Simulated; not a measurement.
**Be4FeCl: from a guess to a relaxed structure**

The task: take a trial cell of Be4FeCl to zero force and stress.

Program: an electronic-structure code. Level of theory: DFT PBE, scalar-relativistic, plane waves, PAW. These are calculated values, not measurements.

### 1 The system as given

It takes space group Cmmm (No. 65, orthorhombic). Conventional cell: a = 6.798 Å, b = 6.812 Å, c = 3.196 Å, α = 90.00°, β = 90.00°, γ = 90.00°. Around Be (site symmetry 2mm) lie 1 Fe at 2.06 Å and 2 Cl at 2.09 Å. Around Be (site symmetry m2m) lie 2 Fe at 2.07 Å and 1 Cl at 2.10 Å. Around Fe (site symmetry mmm) lie 6 Be at 2.06 to 2.07 Å. Cl (site symmetry mmm) has 6 Be at 2.09 to 2.10 Å in its first shell of neighbours.

Coordinates:

```cif
data_structure
_symmetry_space_group_name_H-M 'P 1'
_symmetry_Int_Tables_number 1
_cell_length_a 4.8118
_cell_length_b 4.8118
_cell_length_c 3.1956
_cell_angle_alpha 90.000
_cell_angle_beta 90.000
_cell_angle_gamma 90.121
_cell_volume 73.99
loop_
_atom_site_label
_atom_site_type_symbol
_atom_site_fract_x
_atom_site_fract_y
_atom_site_fract_z
_atom_site_occupancy
Be1 Be 0.19715 0.19715 0.00000 1
Be2 Be 0.30796 0.69204 0.50000 1
Be3 Be 0.69204 0.30796 0.50000 1
Be4 Be 0.80285 0.80285 0.00000 1
Fe1 Fe 0.50000 0.50000 0.00000 1
Cl1 Cl 0.00000 0.00000 0.50000 1
```

A structure generator made this guess: species swapped into a database cell of HfZrO4 (Cmmm, No. 65), with Cl on the Zr sites, Fe on the Hf sites and Be on the O sites. Lengths come from tabulated atomic sizes and are only a guess.

### 2 Probe: one point on a coarse mesh

Input file input.yaml:

```yaml
crystal:
  lattice:
    - [3.39884078, -3.40601161, 0.0]
    - [3.39884078, 3.40601161, 0.0]
    - [0.0, 0.0, 3.19559519]
  atoms:
    - { symbol: Be, position: [0.19715001, 0.19715001, 0.0] }
    - { symbol: Be, position: [0.307956, 0.692044, 0.5] }
    - { symbol: Be, position: [0.692044, 0.307956, 0.5] }
    - { symbol: Be, position: [0.80284999, 0.80284999, 0.0] }
    - { symbol: Fe, position: [0.5, 0.5, 0.0], spin: 4.0 }
    - { symbol: Cl, position: [0.0, 0.0, 0.5] }
basis:
  ecutwfc: 420
kpoints:
  mp_grid: { grid: [4, 4, 6] }
hamiltonian:
  xc: pbe
scf:
  occupations: { method: gaussian, width: 0.1 }
  lower_state_search: "off"
output:
  forces: true
  stress: true
  eigenvalues: true
  populations: true
magnetization:
  spin_polarized: true
```

Run with:

```
$ dft run input.yaml --threads 1 --pin off --max-ram 2560MiB --backend cpu --events-out ev --progress --plain --runs-dir out
```

What it wrote, cut to the lines that bear on the results:

```text
Warning: RAYON_NUM_THREADS=1 ignored (pool sized by the plan → 1); use --threads N
[...]
Pseudopotentials: kind: paw
Pseudopotential: Be, paw, valence charge 2, recommended cutoff 420 eV (normal), Be.paw
Pseudopotential: Fe, paw, valence charge 16, recommended cutoff 420 eV (normal), Fe.paw
Pseudopotential: Cl, paw, valence charge 7, recommended cutoff 420 eV (normal), Cl.paw
Functional definition: PBE
[...]
Crystal: 6 atoms, lattice volume = 73.988 Å³
Basis set: ecut = 420 eV, 1431 PW (Γ), exchange–correlation on 72×72×48 points (8 copies of the dense FFT grid, shifted against one another)
Bands: 24, of which v1, the nominal top of the filled ones, is band 16 counted from 1 (15 counted from 0)
Symmetry: 8 space group operations
[...]
  atom   3  Be    -0.00000000     0.79165706     0.00000000
  atom   4  Be    -1.89451255     0.00000000     0.00000000
  atom   5  Fe    -0.00000000    -0.00000000     0.00000000
  atom   6  Cl    -0.00000000     0.00000000     0.00000000
[...]
--- Stress (GPa, compression-positive) ---
       10.122324       0.000000      -0.000000
        0.000000       7.032551      -0.000000
       -0.000000      -0.000000       2.694809
  P = ⅓ Tr σ = 6.6166 GPa (66.166 kbar)
--- Band table (eV; the first three rows and the last of 56) ---
[... band rows left out ...]
[...]
--- Löwdin populations: 6 sites ---
  site symbol       q [e]    m [muB]
     0     Be      0.9891     0.0117
     1     Be      1.0798    -0.0190
     2     Be      1.0798    -0.0190
     3     Be      0.9891     0.0117
     4     Fe     16.7638     1.0248
     5     Cl      7.5024     0.0008
  spilling = 0.083740 (of n_electrons = 31.000000)
```

Run time: 3.8 s. Hardware: 1 thread of AMD EPYC 9R45 (Zen 5), shared host; peak memory 0.45 GiB.

By site:

```
atom  moment in the atom's sphere (μB)  Löwdin electrons
 Be1                             -0.01              0.99
 Be2                             -0.03              1.08
 Be3                             -0.03              1.08
 Be4                             -0.01              0.99
 Fe5                              0.94             16.76
 Cl6                             -0.02              7.50
```

The Löwdin counts miss 2.60 of the 31 electrons, which the atomic orbitals do not span, so they are no charges.

Read-out: pressure 6.6 GPa, largest force 1.89 eV/Å, gap on this mesh none (metal). A guess like this is first relaxed loosely on the coarse mesh.

[end of part 1 of 3]
